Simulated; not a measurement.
# GeH3S (doublet): SPW92, PBE, BLYP over a scan of the distance Ge1–S2, cc-pVDZ

How well do these functionals follow the top wave-function level for GeH3S (doublet) over a scan of the distance Ge1–S2?

Method: cc-pVDZ, all electrons in the functionals; program: unnamed code, Gaussian basis.

To be run: SPW92, PBE, BLYP, at 1.739 Å; 1.989 Å; 2.221 Å; 2.460 Å; 2.685 Å; 3.016 Å; 3.561 Å; 4.171 Å; 4.797 Å; 6.031 Å; 7.704 Å.

17 further runs of the same task are left out: 2 for a mislabelled method, 11 that didn't finish, 4 set aside as unsound or not needed.

**1. The geometry**

The geometry derives from a PBE0/def2-TZVP stationary point (not a proven minimum). One bond is set to the value named and the two fragments are kept rigid. No spin-orbit coupling is included. The filled d shell of Ge may be among the frozen orbitals whatever the setting's name suggests; the logs give the count.

5 atoms, charge 0, spin multiplicity 2.

Atoms are counted from 1 here; the program's logs count them from 0.

Bond lengths: Ge1–S2 2.221 Å, Ge1–H3 1.550 Å, Ge1–H4 1.545 Å, S2–H5 1.343 Å. Angles: S2–Ge1–H3 109.5°, S2–Ge1–H4 104.7°, H3–Ge1–H4 110.8°, Ge1–S2–H5 94.4°.

As a file:

```xyz
5

Ge    0.03700    0.01783    0.67322
S    -0.04561   -0.07477   -1.54417
H    -0.84376    1.19073    1.17456
H    -0.53641   -1.33823    1.14313
H     0.16452    1.24112   -1.71128
```

No dispersion term is added.

The geometry shown and the zero of energy belong to the point 2.221 Å. The yardstick, UCCSDT(Q), and other wave-function levels (R restricted, U unrestricted, valence and pair active spaces) come from earlier runs.

**2. SPW92, 1.739 Å**

in.yaml

```yaml
crystal:
  periodic: [false, false, false]
  atoms:
    - {symbol: Ge, position_ang: [0.031498, 0.011664, 0.525518]}
    - {symbol: S, position_ang: [-0.033187, -0.060851, -1.210765]}
    - {symbol: H, position_ang: [-0.849263, 1.184561, 1.026862]}
    - {symbol: H, position_ang: [-0.541913, -1.344402, 0.995427]}
    - {symbol: H, position_ang: [0.176937, 1.255041, -1.377874]}
basis:
  gaussian: {orbitals: cc-pVDZ}
magnetization: {spin_polarized: true, initial_magnetization: 1}
hamiltonian: {xc: {name: SPW92}}
```

Command:

```sh
> dft run in.yaml --threads 1 --pin off --events-out ev --progress --plain --max-ram 2393MiB
```

Log (excerpt; [...] marks lines left out):

```text
Functional definition: SPW92
  name "SPW92"
  cite "Dirac, Proc. Camb. Phil. Soc. 26, 376 (1930) doi:10.1017/S0305004100016108"
  cite "Slater, Phys. Rev. 81, 385 (1951) doi:10.1103/PhysRev.81.385"
  cite "Perdew & Wang, Phys. Rev. B 45, 13244 (1992) doi:10.1103/PhysRevB.45.13244"
[...]
652 factors; integrals over basis functions are off by at most 1.4e-3 eV
[...]
mean field -67273.36908885 eV, -2472.2507144880 hartree, gradient 1.6e-5 eV, S^2 0.750660; 0 other end points of the search recorded, 0 dependent functions left out
reference -67273.36911679 eV, -2472.2507155147 hartree; 26, 25 occupied and 34, 35 virtual orbitals, 652 factors
Total energy: -67273.36911679 eV, -2472.2507155147 hartree
```

Wall time 1.4 s (1 thread of Arm Neoverse V1, shared host).

From the report: ⟨S²⟩ of the determinant 0.751 (pure doublet: 0.75).

**3. SPW92, 1.989 Å**

in.yaml

```yaml
crystal:
  periodic: [false, false, false]
  atoms:
    - {symbol: Ge, position_ang: [0.034353, 0.014865, 0.602149]}
    - {symbol: S, position_ang: [-0.039632, -0.068075, -1.383744]}
    - {symbol: H, position_ang: [-0.846408, 1.187762, 1.103493]}
    - {symbol: H, position_ang: [-0.539058, -1.341201, 1.072058]}
    - {symbol: H, position_ang: [0.170492, 1.247817, -1.550853]}
basis:
  gaussian: {orbitals: cc-pVDZ}
magnetization: {spin_polarized: true, initial_magnetization: 1}
hamiltonian: {xc: {name: SPW92}}
```

Same command.

Log (excerpt; [...] marks lines left out):

```text
Functional definition: SPW92
  name "SPW92"
  cite "Dirac, Proc. Camb. Phil. Soc. 26, 376 (1930) doi:10.1017/S0305004100016108"
  cite "Slater, Phys. Rev. 81, 385 (1951) doi:10.1103/PhysRev.81.385"
  cite "Perdew & Wang, Phys. Rev. B 45, 13244 (1992) doi:10.1103/PhysRevB.45.13244"
[...]
651 factors; integrals over basis functions are off by at most 9.0e-4 eV
[...]
mean field -67276.28442578 eV, -2472.3578511442 hartree, gradient 1.4e-5 eV, S^2 0.750660; 0 other end points of the search recorded, 0 dependent functions left out
reference -67276.28445389 eV, -2472.3578521770 hartree; 26, 25 occupied and 34, 35 virtual orbitals, 651 factors
Total energy: -67276.28445389 eV, -2472.3578521770 hartree
```

Wall time 1.4 s (1 thread of Arm Neoverse V1, shared host).

From the report: ⟨S²⟩ of the determinant 0.751 (pure doublet: 0.75).

**4. SPW92, 2.221 Å**

in.yaml

```yaml
crystal:
  periodic: [false, false, false]
  atoms:
    - {symbol: Ge, position_ang: [0.037001, 0.017833, 0.673218]}
    - {symbol: S, position_ang: [-0.045608, -0.074775, -1.544169]}
    - {symbol: H, position_ang: [-0.843760, 1.190730, 1.174562]}
    - {symbol: H, position_ang: [-0.536410, -1.338233, 1.143127]}
    - {symbol: H, position_ang: [0.164516, 1.241117, -1.711278]}
basis:
  gaussian: {orbitals: cc-pVDZ}
magnetization: {spin_polarized: true, initial_magnetization: 1}
hamiltonian: {xc: {name: SPW92}}
```

Launched as before.

Log (excerpt; [...] marks lines left out):

```text
Functional definition: SPW92
  name "SPW92"
  cite "Dirac, Proc. Camb. Phil. Soc. 26, 376 (1930) doi:10.1017/S0305004100016108"
  cite "Slater, Phys. Rev. 81, 385 (1951) doi:10.1103/PhysRev.81.385"
  cite "Perdew & Wang, Phys. Rev. B 45, 13244 (1992) doi:10.1103/PhysRevB.45.13244"
[...]
651 factors; integrals over basis functions are off by at most 9.4e-4 eV
[...]
mean field -67276.81754581 eV, -2472.3774429437 hartree, gradient 7.1e-6 eV, S^2 0.750721; 0 other end points of the search recorded, 0 dependent functions left out
reference -67276.81757399 eV, -2472.3774439792 hartree; 26, 25 occupied and 34, 35 virtual orbitals, 651 factors
Total energy: -67276.81757399 eV, -2472.3774439792 hartree
```

Run time: 1.4 s. Hardware: 1 thread of Arm Neoverse V1, shared host.

From the report: ⟨S²⟩ of the determinant 0.751 (pure doublet: 0.75).

**5. SPW92, 2.460 Å**

in.yaml

```yaml
crystal:
  periodic: [false, false, false]
  atoms:
    - {symbol: Ge, position_ang: [0.039732, 0.020894, 0.746521]}
    - {symbol: S, position_ang: [-0.051773, -0.081686, -1.709636]}
    - {symbol: H, position_ang: [-0.841029, 1.193791, 1.247865]}
    - {symbol: H, position_ang: [-0.533679, -1.335172, 1.216430]}
    - {symbol: H, position_ang: [0.158351, 1.234206, -1.876745]}
basis:
  gaussian: {orbitals: cc-pVDZ}
magnetization: {spin_polarized: true, initial_magnetization: 1}
hamiltonian: {xc: {name: SPW92}}
```

Launched as before.

Log (excerpt; [...] marks lines left out):

```text
Functional definition: SPW92
  name "SPW92"
  cite "Dirac, Proc. Camb. Phil. Soc. 26, 376 (1930) doi:10.1017/S0305004100016108"
  cite "Slater, Phys. Rev. 81, 385 (1951) doi:10.1103/PhysRev.81.385"
  cite "Perdew & Wang, Phys. Rev. B 45, 13244 (1992) doi:10.1103/PhysRevB.45.13244"
[...]
651 factors; integrals over basis functions are off by at most 9.6e-4 eV
[...]
mean field -67276.54546129 eV, -2472.3674440221 hartree, gradient 1.5e-5 eV, S^2 0.750910; 1 other end points of the search recorded, 0 dependent functions left out
reference -67276.54548958 eV, -2472.3674450618 hartree; 26, 25 occupied and 34, 35 virtual orbitals, 651 factors
Total energy: -67276.54548958 eV, -2472.3674450618 hartree
```

Wall time 1.5 s (1 thread of Arm Neoverse V1, shared host).

From the report: ⟨S²⟩ of the determinant 0.751 (pure doublet: 0.75).

From 2.221 Å: +6.3 kcal/mol.

**6. SPW92, 2.685 Å**

in.yaml

```yaml
crystal:
  periodic: [false, false, false]
  atoms:
    - {symbol: Ge, position_ang: [0.042301, 0.023775, 0.815488]}
    - {symbol: S, position_ang: [-0.057573, -0.088188, -1.865317]}
    - {symbol: H, position_ang: [-0.838460, 1.196672, 1.316832]}
    - {symbol: H, position_ang: [-0.531110, -1.332291, 1.285397]}
    - {symbol: H, position_ang: [0.152551, 1.227704, -2.032426]}
basis:
  gaussian: {orbitals: cc-pVDZ}
magnetization: {spin_polarized: true, initial_magnetization: 1}
hamiltonian: {xc: {name: SPW92}}
```

The command is unchanged.

Log (excerpt; [...] marks lines left out):

```text
Functional definition: SPW92
  name "SPW92"
  cite "Dirac, Proc. Camb. Phil. Soc. 26, 376 (1930) doi:10.1017/S0305004100016108"
  cite "Slater, Phys. Rev. 81, 385 (1951) doi:10.1103/PhysRev.81.385"
  cite "Perdew & Wang, Phys. Rev. B 45, 13244 (1992) doi:10.1103/PhysRevB.45.13244"
[...]
651 factors; integrals over basis functions are off by at most 9.7e-4 eV
[...]
mean field -67276.03377150 eV, -2472.3486397690 hartree, gradient 3.8e-5 eV, S^2 0.751352; 1 other end points of the search recorded, 0 dependent functions left out
reference -67276.03380003 eV, -2472.3486408175 hartree; 26, 25 occupied and 34, 35 virtual orbitals, 651 factors
Total energy: -67276.03380003 eV, -2472.3486408175 hartree
```

It took 1.5 s on 1 thread of Arm Neoverse V1, shared host.

From the report: ⟨S²⟩ of the determinant 0.751 (pure doublet: 0.75).

From 2.221 Å: +18.1 kcal/mol.

**7. SPW92, 3.016 Å**

in.yaml

```yaml
crystal:
  periodic: [false, false, false]
  atoms:
    - {symbol: Ge, position_ang: [0.046081, 0.028012, 0.916947]}
    - {symbol: S, position_ang: [-0.066105, -0.097753, -2.094341]}
    - {symbol: H, position_ang: [-0.834680, 1.200909, 1.418291]}
    - {symbol: H, position_ang: [-0.527330, -1.328054, 1.386856]}
    - {symbol: H, position_ang: [0.144019, 1.218139, -2.261450]}
basis:
  gaussian: {orbitals: cc-pVDZ}
magnetization: {spin_polarized: true, initial_magnetization: 1}
hamiltonian: {xc: {name: SPW92}}
```

Launched as before.

Log (excerpt; [...] marks lines left out):

```text
Functional definition: SPW92
  name "SPW92"
  cite "Dirac, Proc. Camb. Phil. Soc. 26, 376 (1930) doi:10.1017/S0305004100016108"
  cite "Slater, Phys. Rev. 81, 385 (1951) doi:10.1103/PhysRev.81.385"
  cite "Perdew & Wang, Phys. Rev. B 45, 13244 (1992) doi:10.1103/PhysRevB.45.13244"
[...]
651 factors; integrals over basis functions are off by at most 9.9e-4 eV
[...]
mean field -67275.23995630 eV, -2472.3194675987 hartree, gradient 5.0e-5 eV, S^2 0.753065; 3 other end points of the search recorded, 0 dependent functions left out
reference -67275.23998560 eV, -2472.3194686753 hartree; 26, 25 occupied and 34, 35 virtual orbitals, 651 factors
Total energy: -67275.23998560 eV, -2472.3194686753 hartree
```

Wall time 1.9 s (1 thread of Arm Neoverse V1, shared host).

From the report: ⟨S²⟩ of the determinant 0.753 (pure doublet: 0.75).

From 2.221 Å: +36.4 kcal/mol.

**8. SPW92, 3.561 Å**

in.yaml

```yaml
crystal:
  periodic: [false, false, false]
  atoms:
    - {symbol: Ge, position_ang: [0.052305, 0.034989, 1.084001]}
    - {symbol: S, position_ang: [-0.080154, -0.113502, -2.471435]}
    - {symbol: H, position_ang: [-0.828456, 1.207886, 1.585345]}
    - {symbol: H, position_ang: [-0.521106, -1.321077, 1.553910]}
    - {symbol: H, position_ang: [0.129970, 1.202390, -2.638544]}
basis:
  gaussian: {orbitals: cc-pVDZ}
magnetization: {spin_polarized: true, initial_magnetization: 1}
hamiltonian: {xc: {name: SPW92}}
```

The command is unchanged.

Log (excerpt; [...] marks lines left out):

```text
Functional definition: SPW92
  name "SPW92"
  cite "Dirac, Proc. Camb. Phil. Soc. 26, 376 (1930) doi:10.1017/S0305004100016108"
  cite "Slater, Phys. Rev. 81, 385 (1951) doi:10.1103/PhysRev.81.385"
  cite "Perdew & Wang, Phys. Rev. B 45, 13244 (1992) doi:10.1103/PhysRevB.45.13244"
[...]
652 factors; integrals over basis functions are off by at most 1.0e-3 eV
[...]
mean field -67274.27220536 eV, -2472.2839034075 hartree, gradient 2.3e-5 eV, S^2 0.757898; 8 other end points of the search recorded, 0 dependent functions left out
reference -67274.27223650 eV, -2472.2839045517 hartree; 26, 25 occupied and 34, 35 virtual orbitals, 652 factors
Total energy: -67274.27223650 eV, -2472.2839045517 hartree
```

Wall time 3.2 s (1 thread of Arm Neoverse V1, shared host).

From the report: ⟨S²⟩ of the determinant 0.758 (pure doublet: 0.75).

From 2.221 Å: +58.7 kcal/mol.

**9. SPW92, 4.171 Å**

in.yaml

```yaml
crystal:
  periodic: [false, false, false]
  atoms:
    - {symbol: Ge, position_ang: [0.059270, 0.042798, 1.270980]}
    - {symbol: S, position_ang: [-0.095878, -0.131129, -2.893503]}
    - {symbol: H, position_ang: [-0.821491, 1.215695, 1.772324]}
    - {symbol: H, position_ang: [-0.514141, -1.313268, 1.740889]}
    - {symbol: H, position_ang: [0.114246, 1.184763, -3.060612]}
basis:
  gaussian: {orbitals: cc-pVDZ}
magnetization: {spin_polarized: true, initial_magnetization: 1}
hamiltonian: {xc: {name: SPW92}}
```

Same command.

Log (excerpt; [...] marks lines left out):

```text
Functional definition: SPW92
  name "SPW92"
  cite "Dirac, Proc. Camb. Phil. Soc. 26, 376 (1930) doi:10.1017/S0305004100016108"
  cite "Slater, Phys. Rev. 81, 385 (1951) doi:10.1103/PhysRev.81.385"
  cite "Perdew & Wang, Phys. Rev. B 45, 13244 (1992) doi:10.1103/PhysRevB.45.13244"
[...]
653 factors; integrals over basis functions are off by at most 1.0e-3 eV
[...]
mean field -67273.72559395 eV, -2472.2638158085 hartree, gradient 2.4e-6 eV, S^2 0.759609; 10 other end points of the search recorded, 0 dependent functions left out
reference -67273.72562675 eV, -2472.2638170141 hartree; 26, 25 occupied and 34, 35 virtual orbitals, 653 factors
Total energy: -67273.72562675 eV, -2472.2638170141 hartree
```

It took 5 s on 1 thread of Arm Neoverse V1, shared host.

From the report: ⟨S²⟩ of the determinant 0.760 (pure doublet: 0.75).

From 2.221 Å: +71.3 kcal/mol.

**10. SPW92, 4.797 Å**

in.yaml

```yaml
crystal:
  periodic: [false, false, false]
  atoms:
    - {symbol: Ge, position_ang: [0.066419, 0.050812, 1.462863]}
    - {symbol: S, position_ang: [-0.112014, -0.149219, -3.326642]}
    - {symbol: H, position_ang: [-0.814342, 1.223709, 1.964207]}
    - {symbol: H, position_ang: [-0.506992, -1.305254, 1.932772]}
    - {symbol: H, position_ang: [0.098110, 1.166673, -3.493751]}
basis:
  gaussian: {orbitals: cc-pVDZ}
magnetization: {spin_polarized: true, initial_magnetization: 1}
hamiltonian: {xc: {name: SPW92}}
```

Launched as before.

Log (excerpt; [...] marks lines left out):

```text
Functional definition: SPW92
  name "SPW92"
  cite "Dirac, Proc. Camb. Phil. Soc. 26, 376 (1930) doi:10.1017/S0305004100016108"
  cite "Slater, Phys. Rev. 81, 385 (1951) doi:10.1103/PhysRev.81.385"
  cite "Perdew & Wang, Phys. Rev. B 45, 13244 (1992) doi:10.1103/PhysRevB.45.13244"
[...]
653 factors; integrals over basis functions are off by at most 1.0e-3 eV
[...]
mean field -67273.50381142 eV, -2472.2556654510 hartree, gradient 6.1e-6 eV, S^2 0.755171; 10 other end points of the search recorded, 0 dependent functions left out
reference -67273.50384570 eV, -2472.2556667109 hartree; 26, 25 occupied and 34, 35 virtual orbitals, 653 factors
Total energy: -67273.50384570 eV, -2472.2556667109 hartree
```

Run time: 6.5 s. Hardware: 1 thread of Arm Neoverse V1, shared host.

From the report: ⟨S²⟩ of the determinant 0.755 (pure doublet: 0.75).

From 2.221 Å: +76.4 kcal/mol.

**11. SPW92, 6.031 Å**

in.yaml

```yaml
crystal:
  periodic: [false, false, false]
  atoms:
    - {symbol: Ge, position_ang: [0.338543, -0.125949, 2.247802]}
    - {symbol: S, position_ang: [0.114209, -0.377437, -3.773775]}
    - {symbol: H, position_ang: [-0.542218, 1.046948, 2.749146]}
    - {symbol: H, position_ang: [-0.234868, -1.482015, 2.717711]}
    - {symbol: H, position_ang: [0.324333, 0.938455, -3.940884]}
basis:
  gaussian: {orbitals: cc-pVDZ}
magnetization: {spin_polarized: true, initial_magnetization: 1}
hamiltonian: {xc: {name: SPW92}}
```

Launched as before.

Log (excerpt; [...] marks lines left out):

```text
Functional definition: SPW92
  name "SPW92"
  cite "Dirac, Proc. Camb. Phil. Soc. 26, 376 (1930) doi:10.1017/S0305004100016108"
  cite "Slater, Phys. Rev. 81, 385 (1951) doi:10.1103/PhysRev.81.385"
  cite "Perdew & Wang, Phys. Rev. B 45, 13244 (1992) doi:10.1103/PhysRevB.45.13244"
[...]
651 factors; integrals over basis functions are off by at most 1.0e-3 eV
[...]
mean field -67273.39854301 eV, -2472.2517969085 hartree, gradient 1.5e-6 eV, S^2 0.751251; 8 other end points of the search recorded, 0 dependent functions left out
reference -67273.39858028 eV, -2472.2517982780 hartree; 26, 25 occupied and 34, 35 virtual orbitals, 651 factors
Total energy: -67273.39858028 eV, -2472.2517982780 hartree
```

Run time: 8 s. Hardware: 1 thread of Arm Neoverse V1, shared host.

From the report: ⟨S²⟩ of the determinant 0.751 (pure doublet: 0.75).

From 2.221 Å: +78.8 kcal/mol.

(Part 1 of 3 ends here.)
